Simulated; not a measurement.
# Excited configurations of In

Aim: excitation energies and quantum defects of the outer electron of In, by total-energy differences.

The numbers are computed with a radial shooting solver on a logarithmic mesh, Libxc functionals (scalar-relativistic Kohn-Sham, r2SCAN, spin-polarised, spherical densities, finite nucleus; open shells are filled with parallel spins first), except any that are marked as measured or tabulated.

5 further runs of the same task are left out: 5 that didn't finish.

**What was measured.**

From NIST: ionisation energy of In 5.78636 eV.

How close the calculation comes is told below.

### 1 The atom as given

| Item | Value |
| --- | --- |
| element | indium (Z = 49) |
| charge | 0 |
| electrons | 49 |
| configuration | [Kr] 4d10 5s2 5p1 |
| nuclear rms radius | 4.6156 fm |

The outer shells:

In
```
[Kr] core
4d [↑↓][↑↓][↑↓][↑↓][↑↓]
5s [↑↓]
5p [↑ ][  ][  ]
```

In the logs a row gives level, spin channel, occupation and eigenvalue; Etot, Ekin, Encl (electron-nucleus), Eh (Hartree) and Exc are energies, all in hartree; err is the last residual, it the number of iterations.

### 2 Ground configuration: [Kr] 4d10 5s2 5p1

Input:

```text
Z 49
configuration [Kr] 4d10 5s2 5p1
relativity scalar-relativistic
functional r2scan,r2scan
spin polarised
nucleus finite rms 4.6156 fm
c 137.035999084
```

Standard output:

```text
1s      1   1.0000       -1021.84965176
2s      1   1.0000        -153.55346576
2p      1   3.0000        -137.71379598
3s      1   1.0000         -29.36328728
3p      1   3.0000         -24.13693430
3d      1   5.0000         -16.04044449
4s      1   1.0000          -4.51754427
4p      1   3.0000          -2.95553546
4d      1   5.0000          -0.70608639
5s      1   1.0000          -0.32303113
5p      1   1.0000          -0.10548171
1s      2   1.0000       -1021.84901362
2s      2   1.0000        -153.55362412
2p      2   3.0000        -137.71354309
3s      2   1.0000         -29.36302113
3p      2   3.0000         -24.13656521
3d      2   5.0000         -16.04013115
4s      2   1.0000          -4.51686845
4p      2   3.0000          -2.95508170
4d      2   5.0000          -0.70397018
5s      2   1.0000          -0.29455368
5p      2   0.0000          -0.05899717
Etot -5882.309419886146
Ekin 6131.166438281554
Encl -14222.600026736753
Eh 2369.1876185148403
Exc -160.06344994578842
err 4.343983075528559e-06
it 13
```

Highest occupied level: 5p up at -2.870 eV.

Radial moments (bohr):

| level | occupation | energy (eV) | <r> | outermost maximum (interpolated) | 90 % within | nodes |
| --- | --- | --- | --- | --- | --- | --- |
| 4p up | 3 | -80.424 | 0.9236 | 0.817 | 1.36 | 2 |
| 4p down | 3 | -80.412 | 0.9236 | 0.817 | 1.36 | 2 |
| 4d up | 5 | -19.214 | 1.183 | 0.930 | 1.86 | 1 |
| 4d down | 5 | -19.156 | 1.177 | 0.930 | 1.85 | 1 |
| 5s up | 1 | -8.790 | 2.660 | 2.19 | 4.01 | 4 |
| 5s down | 1 | -8.015 | 2.594 | 2.16 | 3.88 | 4 |
| 5p up | 1 | -2.870 | 3.625 | 2.85 | 5.61 | 3 |
| 5p down | 0 | -1.605 | 3.292 | 2.74 | 4.94 | 3 |

The radial density on a logarithmic grid:

| r (bohr) | 4πr²ρ (e/bohr) |
| --- | --- |
| 0.00102 | 1.514 |
| 0.00160 | 3.304 |
| 0.00251 | 6.980 |
| 0.00392 | 14.02 |
| 0.00614 | 26.04 |
| 0.00962 | 42.85 |
| 0.0150 | 58.68 |
| 0.0236 | 62.49 |
| 0.0369 | 54.99 |
| 0.0577 | 62.59 |
| 0.0903 | 80.45 |
| 0.140 | 62.36 |
| 0.220 | 60.02 |
| 0.344 | 55.46 |
| 0.538 | 20.15 |
| 0.842 | 21.96 |
| 1.32 | 10.32 |
| 2.06 | 2.749 |
| 3.23 | 0.9321 |
| 5.05 | 0.1870 |
| 7.91 | 0.01347 |

### 3 The ion: [Kr] 4d10 5s2

Changes since step 2:

```diff
@@ -1,3 +1,3 @@
 Z 49
-configuration [Kr] 4d10 5s2 5p1
+configuration [Kr] 4d10 5s2
 relativity scalar-relativistic
```

Standard output:

```text
1s      1   1.0000       -1022.12810078
2s      1   1.0000        -153.83108589
2p      1   3.0000        -137.99129138
3s      1   1.0000         -29.64033410
3p      1   3.0000         -24.41392374
3d      1   5.0000         -16.31741624
4s      1   1.0000          -4.79424990
4p      1   3.0000          -3.23254478
4d      1   5.0000          -0.98166778
5s      1   1.0000          -0.55555456
1s      2   1.0000       -1022.12810078
2s      2   1.0000        -153.83108589
2p      2   3.0000        -137.99129138
3s      2   1.0000         -29.64033410
3p      2   3.0000         -24.41392374
3d      2   5.0000         -16.31741624
4s      2   1.0000          -4.79424990
4p      2   3.0000          -3.23254478
4d      2   5.0000          -0.98166778
5s      2   1.0000          -0.55555456
Etot -5882.107759602074
Ekin 6130.985093602252
Encl -14208.988831448723
Eh 2355.7822908002763
Exc -159.88631255587956
err 1.1780374019815454e-06
it 13
```

E − E(step 2, ground configuration: [Kr] 4d10 5s2 5p1) = +5.487 eV. Highest occupied level: 5s at -15.117 eV.

### 4 Outer electron in 5d: [Kr] 4d10 5s2 5d1

Changes since step 3:

```diff
@@ -1,3 +1,3 @@
 Z 49
-configuration [Kr] 4d10 5s2
+configuration [Kr] 4d10 5s2 5d1
 relativity scalar-relativistic
```

Standard output:

```text
1s      1   1.0000       -1022.01002268
2s      1   1.0000        -153.71290710
2p      1   3.0000        -137.87311463
3s      1   1.0000         -29.52217766
3p      1   3.0000         -24.29576755
3d      1   5.0000         -16.19925385
4s      1   1.0000          -4.67615047
4p      1   3.0000          -3.11446270
4d      1   5.0000          -0.86375196
5s      1   1.0000          -0.43655246
5d      1   1.0000          -0.02526192
1s      2   1.0000       -1022.01002462
2s      2   1.0000        -153.71290551
2p      2   3.0000        -137.87311417
3s      2   1.0000         -29.52217834
3p      2   3.0000         -24.29576818
3d      2   5.0000         -16.19925380
4s      2   1.0000          -4.67615854
4p      2   3.0000          -3.11445928
4d      2   5.0000          -0.86344120
5s      2   1.0000          -0.43894266
5d      2   0.0000           0.00019517
Etot -5882.165378430068
Ekin 6131.036684747415
Encl -14214.76773034588
Eh 2361.498524417197
Exc -159.93285724880042
err 1.789611369999232e-06
it 13
```

E − E(step 2, ground configuration: [Kr] 4d10 5s2 5p1) = +3.920 eV. The top filled level is 5d up, -0.687 eV.

### 5 Outer electron in 5f: [Kr] 4d10 5s2 5f1

Changes since step 4:

```diff
@@ -1,3 +1,3 @@
 Z 49
-configuration [Kr] 4d10 5s2 5d1
+configuration [Kr] 4d10 5s2 5f1
 relativity scalar-relativistic
```

Standard output:

```text
1s      1   1.0000       -1022.08752237
2s      1   1.0000        -153.79050519
2p      1   3.0000        -137.95071174
3s      1   1.0000         -29.59975512
3p      1   3.0000         -24.37334440
3d      1   5.0000         -16.27683564
4s      1   1.0000          -4.75365523
4p      1   3.0000          -3.19194889
4d      1   5.0000          -0.94109345
5s      1   1.0000          -0.51476516
5f      1   1.0000          -0.01274764
1s      2   1.0000       -1022.08752033
2s      2   1.0000        -153.79051240
2p      2   3.0000        -137.95071664
3s      2   1.0000         -29.59975472
3p      2   3.0000         -24.37334472
3d      2   5.0000         -16.27683922
4s      2   1.0000          -4.75367144
4p      2   3.0000          -3.19196375
4d      2   5.0000          -0.94106446
5s      2   1.0000          -0.51502163
5f      2   0.0000           0.00063763
Etot -5882.129732664432
Ekin 6131.005560587577
Encl -14210.977206032625
Eh 2357.7448192281954
Exc -159.9029064475787
err 3.7092234680129892e-06
it 19
```

Energy against step 2 (ground configuration: [Kr] 4d10 5s2 5p1): +4.890 eV. 5f up is the highest filled level (-0.347 eV).

### 6 Outer electron in 6s: [Kr] 4d10 5s2 6s1

Changes since step 5:

```diff
@@ -1,3 +1,3 @@
 Z 49
-configuration [Kr] 4d10 5s2 5f1
+configuration [Kr] 4d10 5s2 6s1
 relativity scalar-relativistic
```

Standard output:

```text
1s      1   1.0000       -1021.98049487
2s      1   1.0000        -153.68370752
2p      1   3.0000        -137.84392063
3s      1   1.0000         -29.49306687
3p      1   3.0000         -24.26665637
3d      1   5.0000         -16.17013697
4s      1   1.0000          -4.64707307
4p      1   3.0000          -3.08541079
4d      1   5.0000          -0.83538499
5s      1   1.0000          -0.40945711
6s      1   1.0000          -0.06406440
1s      2   1.0000       -1021.98037119
2s      2   1.0000        -153.68375506
2p      2   3.0000        -137.84392584
3s      2   1.0000         -29.49295284
3p      2   3.0000         -24.26654171
3d      2   5.0000         -16.17006326
4s      2   1.0000          -4.64690345
4p      2   3.0000          -3.08517832
4d      2   5.0000          -0.83416589
5s      2   1.0000          -0.41278501
6s      2   0.0000          -0.00448938
Etot -5882.2103940246325
Ekin 6131.086011248678
Encl -14216.245115923844
Eh 2362.907519822719
Exc -159.95880917218537
err 3.5055111572487404e-06
it 25
```

Energy against step 2 (ground configuration: [Kr] 4d10 5s2 5p1): +2.695 eV. The top filled level is 6s up, -1.743 eV.

### 7 Outer electron in 6f: [Kr] 4d10 5s2 6f1

Changes since step 6:

```diff
@@ -1,3 +1,3 @@
 Z 49
-configuration [Kr] 4d10 5s2 6s1
+configuration [Kr] 4d10 5s2 6f1
 relativity scalar-relativistic
```

Standard output:

```text
1s      1   1.0000       -1022.09915586
2s      1   1.0000        -153.80213867
2p      1   3.0000        -137.96234484
3s      1   1.0000         -29.61138909
3p      1   3.0000         -24.38497836
3d      1   5.0000         -16.28846965
4s      1   1.0000          -4.76529150
4p      1   3.0000          -3.20358524
4d      1   5.0000          -0.95272813
5s      1   1.0000          -0.52643136
6f      1   1.0000          -0.00977146
1s      2   1.0000       -1022.09915402
2s      2   1.0000        -153.80214509
2p      2   3.0000        -137.96234919
3s      2   1.0000         -29.61138871
3p      2   3.0000         -24.38497862
3d      2   5.0000         -16.28847282
4s      2   1.0000          -4.76530591
4p      2   3.0000          -3.20359848
4d      2   5.0000          -0.95270262
5s      2   1.0000          -0.52665355
6f      2   0.0000           0.00060096
Etot -5882.1234406657095
Ekin 6131.000159448977
Encl -14210.407181141487
Eh 2357.1814680119955
Exc -159.89788698519453
err 4.312426791078056e-06
it 95
```

Energy against step 2 (ground configuration: [Kr] 4d10 5s2 5p1): +5.061 eV. Highest occupied level: 6f up at -0.266 eV.

### 8 Outer electron in 7d: [Kr] 4d10 5s2 7d1

Changes since step 7:

```diff
@@ -1,3 +1,3 @@
 Z 49
-configuration [Kr] 4d10 5s2 6f1
+configuration [Kr] 4d10 5s2 7d1
 relativity scalar-relativistic
```

Standard output:

```text
1s      1   1.0000       -1022.08397493
2s      1   1.0000        -153.78692609
2p      1   3.0000        -137.94713284
3s      1   1.0000         -29.59618832
3p      1   3.0000         -24.36977745
3d      1   5.0000         -16.27326583
4s      1   1.0000          -4.75011189
4p      1   3.0000          -3.18841250
4d      1   5.0000          -0.93765721
5s      1   1.0000          -0.51076655
7d      1   1.0000          -0.01421824
1s      2   1.0000       -1022.08397270
2s      2   1.0000        -153.78693419
2p      2   3.0000        -137.94713844
3s      2   1.0000         -29.59618752
3p      2   3.0000         -24.36977748
3d      2   5.0000         -16.27326966
4s      2   1.0000          -4.75013564
4p      2   3.0000          -3.18842989
4d      2   5.0000          -0.93747145
5s      2   1.0000          -0.51220036
7d      2   0.0000           0.00045975
Etot -5882.1308902872115
Ekin 6131.006371004509
Encl -14211.148549847694
Eh 2357.9151828194235
Exc -159.90389426345
err 4.327004284389821e-06
it 87
```

E − E(step 2, ground configuration: [Kr] 4d10 5s2 5p1) = +4.858 eV. 7d up is the highest filled level (-0.387 eV).

### 9 All runs together

| outer orbital | excitation (eV) | binding (eV) | n* | quantum defect | <r> (bohr) |
| --- | --- | --- | --- | --- | --- |
| 5d | 3.920 | 1.568 | 2.946 | 2.054 | 9.853 |
| 5f | 4.890 | 0.598 | 4.770 | 0.230 | 30.78 |
| 6s | 2.695 | 2.793 | 2.207 | 3.793 | 7.617 |
| 6f | 5.061 | 0.427 | 5.647 | 0.353 | 46.12 |
| 7d | 4.858 | 0.629 | 4.649 | 2.351 | 31.37 |

**Reading.** Binding is E(ion) − E, and n* = 1/√(2·binding) in atomic units. The Δ-SCF energy to the ion that was run is 5.487 eV (NIST's first ionisation energy, to the ion's ground state: 5.786 eV, measured). Mean quantum defects: d 2.20, f 0.29, s 3.79. They fall with l, since high-l orbitals stay out of the core. Self-interaction in the functional shifts them, so they are the method's values and not measured ones. Open shells are spherical and high-spin; term and fine-structure splittings are not resolved. Spin-orbit splitting is averaged out at the scalar-relativistic level.

Run times: 7 timed runs behind this took 0.2 to 1.2 s of wall time each (median 0.27 s), on one thread (processor not recorded).
